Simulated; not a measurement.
# BFGeH₄O: single points with varied inputs, part 2 of 2

Gaussian basis; the settings change from run to run. Earlier steps stand in the parts before.

## (7) wB97/cc-pVTZ-DK

Options: atoms shaken by 0.03 Å.

The input, in.yaml:

```yaml
crystal:
  periodic: [false, false, false]
  atoms:
    - {symbol: O, position_ang: [1.844498, 0.703862, -0.652582]}
    - {symbol: B, position_ang: [1.010001, -0.146815, 0.119471]}
    - {symbol: F, position_ang: [1.766621, -0.930435, 0.907971]}
    - {symbol: Ge, position_ang: [-0.949611, -0.192397, 0.212882]}
    - {symbol: H, position_ang: [1.268546, 1.296107, -1.174884]}
    - {symbol: H, position_ang: [-1.557498, 0.034851, 1.532230]}
    - {symbol: H, position_ang: [-1.583901, 0.767444, -0.808948]}
    - {symbol: H, position_ang: [-1.565147, -1.573481, -0.231865]}
basis:
  gaussian: {orbitals: cc-pVTZ-DK}
hamiltonian: {xc: {name: wB97}}
output: {forces: true}
```

The run is started by

```console
$ dft run in.yaml --threads 2 --pin off --events-out ev --progress --plain --max-ram 4352MiB
```

Output, cut to the lines that bear on the results:

```text
Functional definition: wB97
  name "wB97"
  cite "Chai & Head-Gordon, J. Chem. Phys. 128, 084106 (2008) doi:10.1063/1.2834918"
  cite "Becke, J. Chem. Phys. 107, 8554 (1997) doi:10.1063/1.475007"
[...]
  # The coefficients of nought are those of the uniform gas.
[...]
      + integral(e_c_pw_opposite_spin*poly(b97_u_opposite, 1, cos1, cos2, cos3, cos4))
1139 factors; their error is unknown
332 factors; integrals over basis functions are off by at most 2.2e-5 eV
[...]
mean field -62630.16401922 eV, -2301.6160754563 hartree, gradient 3.5e-5 eV, S^2 0.000000; 0 other end points of the search recorded, 0 dependent functions left out
[...]
reference -62630.16400816 eV, -2301.6160750499 hartree; 29, 29 occupied and 160, 160 virtual orbitals, 1139 factors
Total energy: -62630.16400816 eV, -2301.6160750499 hartree
Relativity: scalar
Atom 0 at     1.844498     0.703862    -0.652582 Å, force    -2.461310    -0.519315     0.396631 eV/Å
Atom 1 at     1.010001    -0.146815     0.119471 Å, force     3.810681     1.019182    -0.496201 eV/Å
Atom 2 at     1.766621    -0.930435     0.907971 Å, force    -0.522399    -0.169839    -0.011673 eV/Å
Atom 3 at    -0.949611    -0.192397     0.212882 Å, force    -2.128227    -0.958293    -1.474185 eV/Å
Atom 4 at     1.268546     1.296107    -1.174884 Å, force     0.687487    -0.343795     0.238434 eV/Å
Atom 5 at    -1.557498     0.034851     1.532230 Å, force    -0.152507     0.324851     0.882363 eV/Å
Atom 6 at    -1.583901     0.767444    -0.808948 Å, force     0.188713     0.052715     0.242815 eV/Å
Atom 7 at    -1.565147    -1.573481    -0.231865 Å, force     0.577561     0.594494     0.221815 eV/Å
Dipole moment:    -0.296456     0.250339    -0.164808 e Å
```

Run time: 10 s. Hardware: 2 threads of Arm Neoverse V1, shared host.

Largest force 3.976 eV/Å, dipole 2.02 D.

## (8) B2PLYP/cc-pVTZ

Options: charge -1, multiplicity 2.

The input, in.yaml:

```yaml
crystal:
  periodic: [false, false, false]
  atoms:
    - {symbol: O, position_ang: [1.776923, 0.708263, -0.630460]}
    - {symbol: B, position_ang: [1.057573, -0.138147, 0.132930]}
    - {symbol: F, position_ang: [1.755168, -0.962282, 0.903174]}
    - {symbol: Ge, position_ang: [-1.023162, -0.225570, 0.173810]}
    - {symbol: H, position_ang: [1.242803, 1.290053, -1.175228]}
    - {symbol: H, position_ang: [-1.563438, 0.082979, 1.579004]}
    - {symbol: H, position_ang: [-1.625134, 0.805152, -0.802461]}
    - {symbol: H, position_ang: [-1.528534, -1.617548, -0.236569]}
basis:
  gaussian: {orbitals: cc-pVTZ}
total_charge: -1
magnetization: {spin_polarized: true, initial_magnetization: 1}
hamiltonian: {xc: {name: B2PLYP}}
```

The command is unchanged.

Output, cut to the lines that bear on the results:

```text
Functional definition: B2PLYP
  name "B2PLYP"
  cite "Grimme, J. Chem. Phys. 124, 034108 (2006) doi:10.1063/1.2148954"
  cite "Becke, Phys. Rev. A 38, 3098 (1988) doi:10.1103/PhysRevA.38.3098"
  cite "Lee, Yang & Parr, Phys. Rev. B 37, 785 (1988) doi:10.1103/PhysRevB.37.785"
[...]
1144 factors; integrals over basis functions are off by at most 8.8e-4 eV
[...]
mean field -62006.87681722 eV, -2278.7106932620 hartree, gradient 6.6e-6 eV, S^2 0.755595; 2 other end points of the search recorded, 0 dependent functions left out
12 core orbitals not correlated: weight in the atoms' cores, before any rotation towards them, 1.000 or more for the frozen orbitals, at most 0.000 for the correlated occupied ones
reference -62006.87698361 eV, -2278.7106993771 hartree; 18, 17 occupied and 159, 160 virtual orbitals, 1144 factors
second order -26.70533536 eV of doubles, -0.00000000 eV of singles
Total energy: -62014.08742416 eV, -2278.9756781797 hartree
```

It took 17 s on 2 threads of Arm Neoverse V1, shared host; peak memory 0.55 GiB.

⟨S²⟩ 0.756.

## (9) B2PLYP/6-31G*

This run has relativity set to none.

Edit in.yaml of step 8 so:

```diff
@@ -12,5 +12,4 @@
 basis:
-  gaussian: {orbitals: cc-pVTZ}
-total_charge: -1
-magnetization: {spin_polarized: true, initial_magnetization: 1}
-hamiltonian: {xc: {name: B2PLYP}}
+  gaussian: {orbitals: "6-31G*"}
+hamiltonian: {xc: {name: B2PLYP}, pseudopotentials: {relativity: none}}
+output: {forces: true}
```

The command is unchanged.

Output, cut to the lines that bear on the results:

```text
Functional definition: B2PLYP
  name "B2PLYP"
  cite "Grimme, J. Chem. Phys. 124, 034108 (2006) doi:10.1063/1.2148954"
  cite "Becke, Phys. Rev. A 38, 3098 (1988) doi:10.1103/PhysRevA.38.3098"
  cite "Lee, Yang & Parr, Phys. Rev. B 37, 785 (1988) doi:10.1103/PhysRevB.37.785"
[...]
828 factors; integrals over basis functions are off by at most 6.4e-4 eV
[...]
mean field -61997.25202388 eV, -2278.3569886309 hartree, gradient 1.4e-6 eV, S^2 0.000000; 0 other end points of the search recorded, 0 dependent functions left out
12 core orbitals not correlated: weight in the atoms' cores, before any rotation towards them, 1.000 or more for the frozen orbitals, at most 0.000 for the correlated occupied ones
reference -61997.25216408 eV, -2278.3569937830 hartree; 17, 17 occupied and 59, 59 virtual orbitals, 828 factors
second order -22.39863767 eV of doubles, -0.00000000 eV of singles
[...]
Total energy: -62003.29979625 eV, -2278.5792401661 hartree
Atom 0 at     1.776923     0.708263    -0.630460 Å, force     0.384669    -0.010836     0.017694 eV/Å
Atom 1 at     1.057573    -0.138147     0.132930 Å, force    -0.264414     0.024635    -0.027919 eV/Å
Atom 2 at     1.755168    -0.962282     0.903174 Å, force     0.131549    -0.217010     0.202293 eV/Å
Atom 3 at    -1.023162    -0.225570     0.173810 Å, force     0.115915     0.011198    -0.008406 eV/Å
Atom 4 at     1.242803     1.290053    -1.175228 Å, force    -0.228445     0.200283    -0.188901 eV/Å
Atom 5 at    -1.563438     0.082979     1.579004 Å, force    -0.039948     0.012950     0.068468 eV/Å
Atom 6 at    -1.625134     0.805152    -0.802461 Å, force    -0.061024     0.046712    -0.044651 eV/Å
Atom 7 at    -1.528534    -1.617548    -0.236569 Å, force    -0.038303    -0.067933    -0.018577 eV/Å
Dipole moment:    -0.189945     0.264109    -0.246319 e Å
```

Run time: 6 s. Hardware: 2 threads of Arm Neoverse V1, shared host.

Largest force 0.385 eV/Å, dipole 1.96 D.

## (10) HSE06/6-31G

Set apart from the defaults: multiplicity 3.

Edit in.yaml of step 9 so:

```diff
@@ -12,4 +12,5 @@
 basis:
-  gaussian: {orbitals: "6-31G*"}
-hamiltonian: {xc: {name: B2PLYP}, pseudopotentials: {relativity: none}}
+  gaussian: {orbitals: 6-31G}
+magnetization: {spin_polarized: true, initial_magnetization: 2}
+hamiltonian: {xc: {name: HSE06}}
 output: {forces: true}
```

The command is unchanged.

Output, cut to the lines that bear on the results:

```text
Functional definition: HSE06
  name "HSE06"
  cite "Heyd, Scuseria & Ernzerhof, J. Chem. Phys. 118, 8207 (2003) doi:10.1063/1.1564060"
  cite "Krukau, Vydrov, Izmaylov & Scuseria, J. Chem. Phys. 125, 224106 (2006) doi:10.1063/1.2404663"
  cite "Heyd & Scuseria, J. Chem. Phys. 120, 7274 (2004) doi:10.1063/1.1668634"
  cite "Ernzerhof & Perdew, J. Chem. Phys. 109, 3313 (1998) doi:10.1063/1.476928"
  cite "Perdew, Burke & Ernzerhof, Phys. Rev. Lett. 77, 3865 (1996) doi:10.1103/PhysRevLett.77.3865"
  parent pbe
[...]
  # The whole range is PBE's own exchange, as in plane waves. The composition of these papers is wPBEh.
[...]
655 factors; integrals over basis functions are off by at most 3.9e-4 eV
91 factors; integrals over basis functions are off by at most 4.6e-7 eV
[...]
mean field -61995.82422349 eV, -2278.3045179345 hartree, gradient 6.1e-5 eV, S^2 2.003611; 0 other end points of the search recorded, 0 dependent functions left out
[...]
reference -61995.82426737 eV, -2278.3045195469 hartree; 30, 28 occupied and 34, 36 virtual orbitals, 655 factors
Total energy: -61995.82426737 eV, -2278.3045195469 hartree
Atom 0 at     1.776923     0.708263    -0.630460 Å, force     0.200617     2.158737    -1.976741 eV/Å
Atom 1 at     1.057573    -0.138147     0.132930 Å, force    -0.704586    -0.469035     0.405178 eV/Å
Atom 2 at     1.755168    -0.962282     0.903174 Å, force     0.562783    -2.283803     2.108494 eV/Å
Atom 3 at    -1.023162    -0.225570     0.173810 Å, force    -0.524228     0.269245    -0.271661 eV/Å
Atom 4 at     1.242803     1.290053    -1.175228 Å, force     0.310264     0.778500    -0.710044 eV/Å
Atom 5 at    -1.563438     0.082979     1.579004 Å, force    -0.134151    -0.069445     0.538569 eV/Å
Atom 6 at    -1.625134     0.805152    -0.802461 Å, force     0.399207     0.153624    -0.130653 eV/Å
Atom 7 at    -1.528534    -1.617548    -0.236569 Å, force    -0.109907    -0.537822     0.036858 eV/Å
Dipole moment:    -0.617682     0.315021    -0.300891 e Å
```

It took 3.4 s on 2 threads of Arm Neoverse V1, shared host.

Largest force 3.159 eV/Å, dipole 3.63 D, ⟨S²⟩ 2.004.

## (11) The runs in one table

| level | charge | multiplicity | geometry | functions | energy (eV) | time |
| --- | --- | --- | --- | --- | --- | --- |
| r2SCAN0/x2c-TZVPPall | 0 | 1 | relaxed | 197 | -62621.438 | 9.5 s |
| LC-wPBE/def2-SVPD | 0 | 1 | shaken | 136 | -62003.215 | 13 s |
| RPBE/aug-cc-pVDZ | 0 | 3 | relaxed | 141 | -62018.130 | 17 s |
| BHLYP/def2-SVPD | 0 | 3 | relaxed | 136 | -62006.666 | 25 s |
| r2SCAN0/def2-SVPD | 0 | 1 | relaxed | 136 | -62011.454 | 7.5 s |
| wB97/cc-pVTZ-DK | 0 | 1 | shaken | 189 | -62630.164 | 10 s |
| B2PLYP/cc-pVTZ | -1 | 2 | relaxed | 189 | -62014.087 | 17 s |
| B2PLYP/6-31G* | 0 | 1 | relaxed | 88 | -62003.300 | 6 s |
| HSE06/6-31G | 0 | 3 | relaxed | 64 | -61995.824 | 3.4 s |

## (12) Results

What follows sums up all 2 parts.

| quantity | value |
| --- | --- |
| runs | 9 |
| quickest | HSE06/6-31G, 3.4 s |
| slowest | BHLYP/def2-SVPD, 25 s |
| spread of total energies, same state and geometry | 618.1 eV |
| dipole, same state and geometry | 1.96 to 2.10 D |

What this shows: BHLYP/def2-SVPD took 7 times as long as HSE06/6-31G. The jobs differ in tasks and options as well as level. The totals spread over 618 eV; they can't be compared across methods or bases. Some of these runs are scalar-relativistic and others not, which shifts the totals of all-electron atoms past neon by eV; core potentials, where a basis has them, take the core out of the total altogether. At the PBE0-D4/def2-TZVP geometry and in the same state, runs without warnings or point charges leave forces up to 0.39 eV/Å (B2PLYP/6-31G*), against 10.6 eV/Å where the atoms were moved. At that geometry and state the dipole changes by 7 % between the lowest and highest value.
